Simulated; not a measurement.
# AsF (singlet): correlated methods under varied settings, part 2 of 2

Gaussian basis; the settings change from run to run. Earlier steps stand in the parts before.

## 7. MRCISD+Q(relaxed)(2,2)/cc-pVDZ

Contents of in.yaml:

```yaml
crystal:
  periodic: [false, false, false]
  atoms:
    - {symbol: F, position_ang: [0.000000, 0.000000, 0.000000]}
    - {symbol: As, position_ang: [0.000000, 0.000000, 1.741200]}
basis:
  gaussian: {orbitals: cc-pVDZ}
correlation: {method: fic_mrcisd_q_relaxed, electrons: outside_noble_gas, active_space: {window: {electrons: 2, orbitals: 2}}}
scf: {lower_state_search: off}
```

Command:

```bash
dft run in.yaml --threads 1 --pin off --events-out ev --progress --plain --max-ram 2393MiB
```

The log of the run:

```text
Functional definition: HF
  name "HF"
  cite "Fock, Z. Phys. 61, 126 (1930) doi:10.1007/BF01340294"
  parent pbe
  exchange = exact_x
  correlation = 0
these checks for a lower state are left out or cut short: stability, starts, cluster_reference, orbital_swaps, neighbouring_geometries, increment
458 factors; integrals over basis functions are off by at most 8.4e-4 eV
mean field evaluation 1: about -63497.6816 eV, gradient 2.3e1 eV
mean field evaluation 2: about -63497.7519 eV, gradient 2.4e1 eV
mean field evaluation 4: about -63498.8016 eV, gradient 1.2e0 eV
mean field evaluation 8: about -63498.8118 eV, gradient 1.7e-4 eV
mean field -63498.81182669 eV, -2333.5382935902 hartree, gradient 1.6e-6 eV, S^2 0.000000; 0 other end points of the search recorded, 0 dependent functions left out
reference -63498.81182669 eV, -2333.5382935902 hartree; 21, 21 occupied and 20, 20 virtual orbitals, 458 factors
state -63499.38650482 eV, -2333.5594126221 hartree
contracted CI cycle   1: correlation 0.00000000 eV, 0.0000000000 hartree, residual 3.09e1 eV
contracted CI cycle   2: correlation -6.88562342 eV, -0.2530419934 hartree, residual 4.18e0 eV
contracted CI cycle   3: correlation -7.09454174 eV, -0.2607196002 hartree, residual 1.36e0 eV
contracted CI cycle   4: correlation -7.11784345 eV, -0.2615759223 hartree, residual 3.91e-1 eV
contracted CI cycle   5: correlation -7.12076292 eV, -0.2616832107 hartree, residual 1.56e-1 eV
contracted CI cycle   6: correlation -7.12111890 eV, -0.2616962926 hartree, residual 5.07e-2 eV
contracted CI cycle   7: correlation -7.12116370 eV, -0.2616979392 hartree, residual 1.76e-2 eV
contracted CI cycle   8: correlation -7.12116779 eV, -0.2616980896 hartree, residual 4.52e-3 eV
contracted CI cycle   9: correlation -7.12116817 eV, -0.2616981032 hartree, residual 1.80e-3 eV
contracted CI cycle  10: correlation -7.12116820 eV, -0.2616981045 hartree, residual 3.49e-4 eV
contracted CI cycle   1: correlation 0.00000000 eV, 0.0000000000 hartree, residual 3.09e1 eV
contracted CI cycle   2: correlation -6.88562342 eV, -0.2530419934 hartree, residual 4.18e0 eV
contracted CI cycle   3: correlation -7.09454174 eV, -0.2607196002 hartree, residual 1.36e0 eV
contracted CI cycle   4: correlation -7.11784345 eV, -0.2615759223 hartree, residual 3.91e-1 eV
contracted CI cycle   5: correlation -7.12076292 eV, -0.2616832107 hartree, residual 1.56e-1 eV
contracted CI cycle   6: correlation -7.12111890 eV, -0.2616962926 hartree, residual 5.07e-2 eV
contracted CI cycle   7: correlation -7.12116370 eV, -0.2616979392 hartree, residual 1.76e-2 eV
contracted CI cycle   8: correlation -7.12116779 eV, -0.2616980896 hartree, residual 4.52e-3 eV
contracted CI cycle   9: correlation -7.12116817 eV, -0.2616981032 hartree, residual 1.80e-3 eV
contracted CI cycle  10: correlation -7.12116820 eV, -0.2616981045 hartree, residual 3.49e-4 eV
state -63499.38650482 eV, -2333.5594126221 hartree; corrected -63507.09900267 eV, -2333.8428416902 hartree
Total energy: -63507.09900267 eV, -2333.8428416902 hartree
Checks for a lower state left out: stability, starts, cluster_reference, orbital_swaps, neighbouring_geometries, increment
```

Wall time 0.96 s (1 thread of Arm Neoverse V1, shared host).

From the report: 2 determinants; active occupations 1.00, 1.00.

## 8. MP2 on RHF/def2-SVP

Contents of in.yaml:

```yaml
crystal:
  periodic: [false, false, false]
  atoms:
    - {symbol: F, position_ang: [0.000000, 0.000000, 0.000000]}
    - {symbol: As, position_ang: [0.000000, 0.000000, 1.741200]}
basis:
  gaussian: {orbitals: def2-SVP}
magnetization: {spin_polarized: false}
correlation: {method: mp2, electrons: outside_noble_gas}
```

The command is unchanged.

The log of the run:

```text
Functional definition: HF
  name "HF"
  cite "Fock, Z. Phys. 61, 126 (1930) doi:10.1007/BF01340294"
  parent pbe
  exchange = exact_x
  correlation = 0
444 factors; integrals over basis functions are off by at most 7.2e-4 eV
mean field evaluation 1: about -63488.5696 eV, gradient 2.3e1 eV
mean field evaluation 2: about -63488.6323 eV, gradient 2.4e1 eV
mean field evaluation 4: about -63489.6921 eV, gradient 1.2e0 eV
mean field evaluation 8: about -63489.7017 eV, gradient 1.4e-4 eV
mean field evaluation 16: about -63489.6145 eV, gradient 8.5e-1 eV
mean field evaluation 32: about -63489.3328 eV, gradient 9.1e0 eV
mean field -63489.70165724 eV, -2333.2035010380 hartree, gradient 2.0e-6 eV, S^2 0.000000; 3 other end points of the search recorded, 0 dependent functions left out; unrestricted orbitals would lower it
unrestricted determinant -63491.16571605 eV, -2333.2573042072 hartree, S^2 1.0250
15 core orbitals not correlated: weight in the atoms' cores, before any rotation towards them, 0.999 or more for the frozen orbitals, at most 0.002 for the correlated occupied ones
reference -63489.70165724 eV, -2333.2035010380 hartree; 6, 6 occupied and 25, 25 virtual orbitals, 444 factors
second order -7.39425364 eV of doubles, -0.00000000 eV of singles
Total energy: -63497.09591087 eV, -2333.4752348472 hartree
```

Run time: 0.69 s. Hardware: 1 thread of Arm Neoverse V1, shared host.

## 9. CCSD on RHF/cc-pVTZ

Contents of in.yaml:

```yaml
crystal:
  periodic: [false, false, false]
  atoms:
    - {symbol: F, position_ang: [0.000000, 0.000000, 0.000000]}
    - {symbol: As, position_ang: [0.000000, 0.000000, 1.741200]}
basis:
  gaussian: {orbitals: cc-pVTZ}
magnetization: {spin_polarized: false}
correlation: {method: ccsd, electrons: valence, diis_vectors: 12}
output: {forces: true}
```

Launched as before.

The log of the run:

```text
Functional definition: HF
  name "HF"
  cite "Fock, Z. Phys. 61, 126 (1930) doi:10.1007/BF01340294"
  parent pbe
  exchange = exact_x
  correlation = 0
474 factors; integrals over basis functions are off by at most 1.5e-3 eV
mean field evaluation 1: about -63500.6691 eV, gradient 2.6e1 eV
mean field evaluation 2: about -63500.7297 eV, gradient 2.6e1 eV
mean field evaluation 4: about -63501.9317 eV, gradient 1.4e0 eV
mean field evaluation 8: about -63501.9419 eV, gradient 1.6e-4 eV
mean field evaluation 16: about -63501.8561 eV, gradient 1.4e0 eV
mean field evaluation 32: about -63500.7285 eV, gradient 2.6e1 eV
mean field -63501.94189861 eV, -2333.6533216116 hartree, gradient 2.4e-6 eV, S^2 0.000000; 2 other end points of the search recorded, 0 dependent functions left out; unrestricted orbitals would lower it
mean field evaluation 64: about -63503.1922 eV, gradient 2.5e0 eV
unrestricted determinant -63503.43416764 eV, -2333.7081614870 hartree, S^2 1.0326
10 core orbitals not correlated: weight in the atoms' cores, before any rotation towards them, 1.000 or more for the frozen orbitals, at most 0.000 for the correlated occupied ones
reference -63501.94189861 eV, -2333.6533216116 hartree; 11, 11 occupied and 52, 52 virtual orbitals, 474 factors
second order -11.61684426 eV of doubles, -0.00000000 eV of singles
cycle   1  -11.49030011 eV  change    1.3e-1 eV  update   1.0e-1
cycle   2  -11.83790825 eV  change   -3.5e-1 eV  update   4.3e-2
cycle   3  -11.96433028 eV  change   -1.3e-1 eV  update   2.9e-2
cycle   4  -11.95257116 eV  change    1.2e-2 eV  update   1.6e-2
cycle   5  -11.96485811 eV  change   -1.2e-2 eV  update   1.2e-2
cycle   6  -11.98410008 eV  change   -1.9e-2 eV  update   7.0e-3
cycle   7  -11.98572522 eV  change   -1.6e-3 eV  update   3.7e-3
cycle   8  -11.98706835 eV  change   -1.3e-3 eV  update   1.6e-3
cycle   9  -11.98819730 eV  change   -1.1e-3 eV  update   6.2e-4
cycle  10  -11.98805811 eV  change    1.4e-4 eV  update   1.9e-4
cycle  11  -11.98797109 eV  change    8.7e-5 eV  update   5.7e-5
cycle  12  -11.98800199 eV  change   -3.1e-5 eV  update   1.8e-5
cycle  13  -11.98800024 eV  change    1.7e-6 eV  update   6.7e-6
cycle  14  -11.98799829 eV  change    2.0e-6 eV  update   2.1e-6
the calculation of the forces begins
Total energy: -63513.92989689 eV, -2334.0938724229 hartree
Atom 0 at     0.000000     0.000000     0.000000 Å, force     0.000000    -0.000000     0.350493 eV/Å
Atom 1 at     0.000000     0.000000     1.741200 Å, force    -0.000000    -0.000000    -0.350494 eV/Å
Dipole moment:     0.000000    -0.000000     0.339895 e Å
```

It took 7 s on 1 thread of Arm Neoverse V1, shared host.

From the report: correlation -11.9880 eV; T1 0.015; largest double amplitude 0.22.

## 10. CCSD(T) on RHF/cc-pVDZ

Contents of in.yaml:

```yaml
crystal:
  periodic: [false, false, false]
  atoms:
    - {symbol: F, position_ang: [0.000000, 0.000000, 0.000000]}
    - {symbol: As, position_ang: [0.000000, 0.000000, 1.741200]}
basis:
  gaussian: {orbitals: cc-pVDZ}
magnetization: {spin_polarized: false}
correlation: {method: ccsd_t, electrons: valence}
scf: {lower_state_search: off}
```

Launched as before.

The log of the run:

```text
Functional definition: HF
  name "HF"
  cite "Fock, Z. Phys. 61, 126 (1930) doi:10.1007/BF01340294"
  parent pbe
  exchange = exact_x
  correlation = 0
these checks for a lower state are left out or cut short: stability, starts, cluster_reference, orbital_swaps, neighbouring_geometries, increment
458 factors; integrals over basis functions are off by at most 8.4e-4 eV
mean field evaluation 1: about -63497.6816 eV, gradient 2.3e1 eV
mean field evaluation 2: about -63497.7519 eV, gradient 2.4e1 eV
mean field evaluation 4: about -63498.8016 eV, gradient 1.2e0 eV
mean field evaluation 8: about -63498.8118 eV, gradient 1.7e-4 eV
mean field -63498.81182669 eV, -2333.5382935902 hartree, gradient 1.6e-6 eV, S^2 0.000000; 0 other end points of the search recorded, 0 dependent functions left out
10 core orbitals not correlated: weight in the atoms' cores, before any rotation towards them, 1.000 or more for the frozen orbitals, at most 0.000 for the correlated occupied ones
reference -63498.81182669 eV, -2333.5382935902 hartree; 11, 11 occupied and 20, 20 virtual orbitals, 458 factors
second order -7.78676312 eV of doubles, -0.00000000 eV of singles
cycle   1  -7.88046531 eV  change   -9.4e-2 eV  update   9.9e-2
cycle   2  -8.14508694 eV  change   -2.6e-1 eV  update   4.1e-2
cycle   3  -8.26107828 eV  change   -1.2e-1 eV  update   3.0e-2
cycle   4  -8.26212992 eV  change   -1.1e-3 eV  update   1.7e-2
cycle   5  -8.27149545 eV  change   -9.4e-3 eV  update   1.3e-2
cycle   6  -8.29408099 eV  change   -2.3e-2 eV  update   8.6e-3
cycle   7  -8.29922195 eV  change   -5.1e-3 eV  update   4.6e-3
cycle   8  -8.30168272 eV  change   -2.5e-3 eV  update   2.1e-3
cycle   9  -8.30286291 eV  change   -1.2e-3 eV  update   7.0e-4
cycle  10  -8.30251383 eV  change    3.5e-4 eV  update   1.9e-4
cycle  11  -8.30261329 eV  change   -9.9e-5 eV  update   7.0e-5
cycle  12  -8.30264415 eV  change   -3.1e-5 eV  update   1.9e-5
cycle  13  -8.30262968 eV  change    1.4e-5 eV  update   7.7e-6
perturbative correction -0.25975228 eV, -0.0095457204 hartree
Total energy: -63507.37420865 eV, -2333.8529553236 hartree
Checks for a lower state left out: stability, starts, cluster_reference, orbital_swaps, neighbouring_geometries, increment
```

It took 0.6 s on 1 thread of Arm Neoverse V1, shared host.

From the report: correlation -8.5624 eV; T1 0.015; largest double amplitude 0.27.

## 11. All runs side by side

 † marks a result that the program doubts.

| level | correlated | functions | energy (eV) | time |
| --- | --- | --- | --- | --- |
| MP2 on RHF/def2-mTZVP | valence | 55 | -63511.4744 | 2.4 s |
| CCSDT(Q)/cc-pVDZ (on B3LYP orbitals) † | outside noble gas | 41 | -63507.0720 | 4.7 s |
| MRCISD+Q(relaxed)(6,3)/cc-pVDZ † | outside noble gas | 41 | -63506.7567 | 1.8 s |
| NEVPT2(10,7)/cc-pVDZ | valence | 41 | -63506.7235 | 1.5 s |
| CASSCF(2,3)/cc-pVDZ |  | 41 | -63499.4425 | 2 s |
| MRCISD+Q(relaxed)(2,2)/cc-pVDZ | outside noble gas | 41 | -63507.0990 | 0.96 s |
| MP2 on RHF/def2-SVP | outside noble gas | 46 | -63497.0959 | 0.69 s |
| CCSD on RHF/cc-pVTZ | valence | 73 | -63513.9299 | 7 s |
| CCSD(T) on RHF/cc-pVDZ | valence | 41 | -63507.3742 | 0.6 s |

## 12. Outcome

The summary covers parts 1 to 2.

| quantity | value |
| --- | --- |
| runs | 9 |
| quickest | CCSD(T) on RHF/cc-pVDZ, 0.6 s |
| slowest | CCSD on RHF/cc-pVTZ, 7 s |

Total energies in different bases, with other cores or another treatment of relativity can't be set against each other. «valence» and «outside noble gas» are the program's key words; the logs give how many orbitals each freezes, and for Ga to Kr the 3d shell needn't follow the word's plain sense. CCSD on RHF/cc-pVTZ took 12 times as long as CCSD(T) on RHF/cc-pVDZ; the jobs differ in more than the method.
